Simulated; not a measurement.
**ZrOs3: energies, forces and stress near the listed structure**

How do energy, forces, pressure and gap of ZrOs3 change under further strains and shifts, swapped elements, distortions that keep the symmetry? Each case is one self-consistent run.

Program: an electronic-structure code. Level of theory: DFT PBEsol, scalar-relativistic, plane waves, PAW. These are calculated values, not measurements.

## Step 1: The structure to begin with

It takes space group Pm-3m (No. 221, cubic). Conventional cell: a = 3.997 Å, b = 3.997 Å, c = 3.997 Å, α = 90.00°, β = 90.00°, γ = 90.00°. Around Zr (site symmetry m-3m) lie 12 Os at 2.83 Å. Os (site symmetry 4/mmm) has 4 Zr at 2.83 Å and 8 Os at 2.83 Å as nearest neighbours.

Coordinates:

```xyz
4
Lattice="3.9966 0.0000 0.0000 0.0000 3.9966 0.0000 0.0000 0.0000 3.9966" Properties=species:S:1:pos:R:3 pbc="T T T"
Zr    0.0000    0.0000    0.0000
Os    1.9983    1.9983    0.0000
Os    1.9983    0.0000    1.9983
Os    0.0000    1.9983    1.9983
```

The structure comes from the Materials Project (structure only).

## Step 2: A change within the space group

Against the listed cell: strain xx, yy, zz, yz, xz, xy = +1.6, +1.6, +1.6, +0.0, +0.0, +0.0 %.

Input file input.yaml:

```yaml
crystal:
  lattice:
    - [4.0624907196, 0.0, 0.0]
    - [0.0, 4.0624907196, 0.0]
    - [0.0, 0.0, 4.0624907196]
  atoms:
    - { symbol: Zr, position: [0.0, 0.0, 0.0] }
    - { symbol: Os, position: [0.5, 0.5, 0.0] }
    - { symbol: Os, position: [0.5, 0.0, 0.5] }
    - { symbol: Os, position: [0.0, 0.5, 0.5] }
basis:
  ecutwfc: 420
kpoints:
  mp_grid: { grid: [10, 10, 10] }
hamiltonian:
  xc: pbesol
scf:
  occupations: { method: gaussian, width: 0.1 }
output:
  forces: true
  stress: true
  eigenvalues: true
  populations: true
  write_density: true
  write_potential: true
  elf: true
  volumetric_format: npy
```

Launch:

```sh
dft run input.yaml --threads 1 --pin off --max-ram 1331MiB --backend cpu --events-out ev --progress --plain --runs-dir out
```

Output, cut to the lines that bear on the results:

```text
Warning: RAYON_NUM_THREADS=1 ignored (pool sized by the plan → 1); use --threads N
[...]
Pseudopotentials: kind: paw
Pseudopotential: Zr, paw, valence charge 12, recommended cutoff 420 eV (normal), Zr.paw
Pseudopotential: Os, paw, valence charge 16, recommended cutoff 420 eV (normal), Os.paw
Functional definition: PBEsol
[...]
Crystal: 4 atoms, lattice volume = 67.047 Å³
Basis set: ecut = 420 eV, 1357 PW (Γ), exchange–correlation on 60×60×60 points (8 copies of the dense FFT grid, shifted against one another)
Bands: 36, of which v1, the nominal top of the filled ones, is band 30 counted from 1 (29 counted from 0)
Symmetry: 48 space group operations
Space group: Pm-3m (ITA 221), of the structure as read, at distance tolerance 4.1e-5 Å
k-points: 56 of 1000
[...]
SCF iter   1: F=—  HF=-37881.420929 eV  |F-HF|=—  |Δ(HF+E_count)|=         —  Δρ=5.99e-3  dr2=1.83e-2  ethr=1.77e-3  ⟨swp⟩=4.3  Hψ=6295  notcnv=0
[...]
SCF iter   6: F=-37881.419367 eV  HF=-37881.419367 eV  |F-HF|=2.98e-9  |Δ(HF+E_count)|=   5.45e-8  Δρ=3.17e-6  dr2=7.37e-9  ethr=1.67e-10  ⟨swp⟩=8.9  Hψ=11890  notcnv=0
[...]
SCF converged after 6 iterations
Free energy (F): -37881.419367 eV
[...]
E sigma→0 (E₀):  -37881.404733 eV
Entropy (-TS):   -0.029269 eV (-7.317 meV/atom)
Fermi energy:    20.100711 eV
[...]
--- Forces (eV/Å), atoms counted from 1 ---
  atom   1  Zr    -0.00000000    -0.00000000    -0.00000000
  atom   2  Os    -0.00000000    -0.00000000    -0.00000000
  atom   3  Os     0.00000000    -0.00000000     0.00000000
  atom   4  Os     0.00000000    -0.00000000     0.00000000
[...]
--- Stress (GPa, compression-positive) ---
      -21.775736      -0.000000       0.000000
        0.000000     -21.775736       0.000000
        0.000000       0.000000     -21.775736
  P = ⅓ Tr σ = -21.7757 GPa (-217.757 kbar)
--- Band table (eV; the first three rows and the last of 56) ---
[...]
--- Löwdin populations: 4 sites ---
  site symbol       q [e]
     0     Zr     11.9598
     1     Os     15.8290
     2     Os     15.8290
     3     Os     15.8290
  spilling = 0.009221 (of n_electrons = 60.000000)
```

Run time: 19 s. Hardware: 1 thread of an x86-64 CPU, shared host; peak memory 0.42 GiB.

Site by site:

| atom | Löwdin electrons |
| --- | --- |
| Zr1 | 11.96 |
| Os2 | 15.83 |
| Os3 | 15.83 |
| Os4 | 15.83 |

The Löwdin counts miss 0.55 of the 60 electrons, which the atomic orbitals do not span, so they are no charges.

Density in a lattice plane of the grid's cell (edges 4.06 and 4.06 Å, at 0.000 of the third edge), which holds Zr and Os.

Ten even steps from ' ' (0.16 e/Å³) to '@' (7.88 e/Å³):
```
========::..                          ..::======
++====--..                              ..--====
----::....                              ....::--
......                                      ....
                                                
                  ....::::::....                
                ..::--==++==--::..              
              ..::==**%%%%%%**==::..            
              ..--**%%@@@@@@%%**--..            
              ..--##@@@@@@@@@@##--..            
              ..--**%%@@@@@@%%**--..            
              ..::==**%%%%%%**==::..            
                ..::--==++==--::..              
                  ....::::::....                
                                                
......                                      ....
----::....                              ....::--
++====--..                              ..--====
========::..                          ..::======
--======::..                          ..::======
```
Columns run along the first of these edges and rows up along the second, over one cell in 24 and 20 even steps from the bottom left corner. Atoms in the plane (fractional): Zr at (0.00, 0.00), Os at (0.50, 0.50).

ELF in the same plane.

Values, 12 rows by 12 columns:
```
0.51 0.74 0.70 0.22 0.15 0.27 0.29 0.27 0.15 0.22 0.70 0.74
0.76 0.70 0.40 0.17 0.28 0.31 0.29 0.31 0.28 0.17 0.40 0.70
0.28 0.22 0.17 0.29 0.36 0.31 0.29 0.31 0.36 0.29 0.17 0.22
0.11 0.15 0.28 0.36 0.44 0.58 0.60 0.58 0.44 0.36 0.28 0.15
0.22 0.27 0.31 0.31 0.58 0.69 0.59 0.69 0.58 0.31 0.31 0.27
0.26 0.29 0.29 0.29 0.60 0.59 0.33 0.59 0.60 0.29 0.29 0.29
0.22 0.27 0.31 0.31 0.58 0.69 0.59 0.69 0.58 0.31 0.31 0.27
0.11 0.15 0.28 0.36 0.44 0.58 0.60 0.58 0.44 0.36 0.28 0.15
0.28 0.22 0.17 0.29 0.36 0.31 0.29 0.31 0.36 0.29 0.17 0.22
0.76 0.70 0.40 0.17 0.28 0.31 0.29 0.31 0.28 0.17 0.40 0.70
0.51 0.74 0.70 0.22 0.15 0.27 0.29 0.27 0.15 0.22 0.70 0.74
0.00 0.51 0.76 0.28 0.11 0.22 0.26 0.22 0.11 0.28 0.76 0.51
```
Columns run along the first of these edges and rows up along the second, over one cell in 12 and 12 even steps from the bottom left corner. Atoms in the plane (fractional): Zr at (0.00, 0.00), Os at (0.50, 0.50).

Both are smooth fields of the valence electrons: close to the nuclei they are not physical.

## Step 3: A change within a subgroup

The change: strain xx, yy, zz, yz, xz, xy = -0.5, -3.0, -0.5, +2.2, -4.0, -2.2 %; atoms moved by 0.03 Å root mean square, at most 0.05 Å.

Input file input.yaml:

```yaml
crystal:
  lattice:
    - [3.9754450548, -0.0869257672, -0.15986348]
    - [-0.0869257672, 3.8750507893, 0.0869257672]
    - [-0.15986348, 0.0869257672, 3.9754450548]
  atoms:
    - { symbol: Zr, position: [0.0088227317, 7.1423e-06, -0.0088227317] }
    - { symbol: Os, position: [0.4981832564, 0.4986355734, 0.0043525821] }
    - { symbol: Os, position: [0.4973465939, 0.0027217108, 0.5026534061] }
    - { symbol: Os, position: [-0.0043525821, 0.4986355734, 0.5018167436] }
basis:
  ecutwfc: 420
kpoints:
  mp_grid: { grid: [10, 10, 10] }
hamiltonian:
  xc: pbesol
scf:
  occupations: { method: gaussian, width: 0.1 }
output:
  forces: true
  stress: true
  eigenvalues: true
```

Launch:

```sh
dft run input.yaml --threads 1 --pin off --max-ram 1331MiB --backend cpu --events-out ev --progress --plain --runs-dir out
```

Output, cut to the lines that bear on the results:

```text
Warning: RAYON_NUM_THREADS=1 ignored (pool sized by the plan → 1); use --threads N
[...]
[... 4 set-up lines as earlier in the session ...]
[...]
Crystal: 4 atoms, lattice volume = 61.085 Å³
Basis set: ecut = 420 eV, 1195 PW (Γ), exchange–correlation on 54×54×54 points (8 copies of the dense FFT grid, shifted against one another)
Bands: 36, of which v1, the nominal top of the filled ones, is band 30 counted from 1 (29 counted from 0)
Symmetry: 2 space group operations
Space group: Cm (ITA 8), of the structure as read, at distance tolerance 3.9e-5 Å
k-points: 282 of 1000 (time reversal used)
[...]
SCF iter   1: F=—  HF=-37881.488994 eV  |F-HF|=—  |Δ(HF+E_count)|=         —  Δρ=6.50e-3  dr2=1.88e-2  ethr=1.77e-3  ⟨swp⟩=4.9  Hψ=33234  notcnv=0
[...]
SCF iter   6: F=-37881.486892 eV  HF=-37881.486892 eV  |F-HF|=1.88e-9  |Δ(HF+E_count)|=   2.60e-8  Δρ=2.70e-6  dr2=3.99e-9  ethr=1.67e-10  ⟨swp⟩=5.9  Hψ=34393  notcnv=0
[...]
SCF converged after 6 iterations
Free energy (F): -37881.486892 eV
[...]
E sigma→0 (E₀):  -37881.475971 eV
Entropy (-TS):   -0.021842 eV (-5.460 meV/atom)
Fermi energy:    22.535066 eV
[...]
--- Forces (eV/Å), atoms counted from 1 ---
  atom   1  Zr    -0.49792381    -0.24878658     0.49792381
  atom   2  Os     0.34838517     0.19089255    -0.02157771
  atom   3  Os     0.12796715    -0.13300280    -0.12796715
  atom   4  Os     0.02157771     0.19089255    -0.34838517
[...]
--- Stress (GPa, compression-positive) ---
        3.108462       7.419725      12.391239
        7.419725       6.937099      -7.419725
       12.391239      -7.419725       3.108462
  P = ⅓ Tr σ = 4.3847 GPa (43.847 kbar)
--- Band table (eV; the first three rows and the last of 282) ---
[...]
```

It took 82 s on 1 thread of an x86-64 CPU, shared host; peak memory 0.69 GiB.

## Step 4: Substitution of an element, cell strained: Os → Re, first probe

What differs from the listed cell: Re takes all sites of Os, and lengths are scaled by 1.021 as a first guess of the size; strain xx, yy, zz, yz, xz, xy = -2.6, -2.6, -2.6, +0.0, +0.0, +0.0 %.

Input file input.yaml:

```yaml
crystal:
  lattice:
    - [3.9741319488, 0.0, 0.0]
    - [0.0, 3.9741319488, 0.0]
    - [0.0, 0.0, 3.9741319488]
  atoms:
    - { symbol: Zr, position: [0.0, 0.0, 0.0] }
    - { symbol: Re, position: [0.5, 0.5, 0.0] }
    - { symbol: Re, position: [0.5, 0.0, 0.5] }
    - { symbol: Re, position: [0.0, 0.5, 0.5] }
basis:
  ecutwfc: 420
kpoints:
  mp_grid: { grid: [4, 4, 4] }
hamiltonian:
  xc: pbesol
scf:
  occupations: { method: gaussian, width: 0.1 }
output:
  forces: true
  stress: true
  eigenvalues: true
```

Launch:

```sh
dft run input.yaml --threads 1 --pin off --max-ram 1331MiB --backend cpu --events-out ev --progress --plain --runs-dir out
```

Output, cut to the lines that bear on the results:

```text
[...]
SCF converged after 6 iterations
Free energy (F): -36339.199564 eV
[...]
E sigma→0 (E₀):  -36339.173485 eV
Entropy (-TS):   -0.052158 eV (-13.039 meV/atom)
Fermi energy:    21.745781 eV
[...]
--- Forces (eV/Å), atoms counted from 1 ---
  atom   1  Zr    -0.00000000     0.00000000    -0.00000000
  atom   2  Re     0.00000000    -0.00000000     0.00000000
  atom   3  Re     0.00000000    -0.00000000     0.00000000
  atom   4  Re     0.00000000    -0.00000000    -0.00000000
[...]
--- Stress (GPa, compression-positive) ---
        5.846106       0.000000       0.000000
        0.000000       5.846106       0.000000
       -0.000000       0.000000       5.846106
  P = ⅓ Tr σ = 5.8461 GPa (58.461 kbar)
--- Band table (eV; the first three rows and the last of 10) ---
[...]
```

It took 3.4 s on 1 thread of an x86-64 CPU, shared host; peak memory 0.34 GiB.

(Continued in part 2 of 2.)
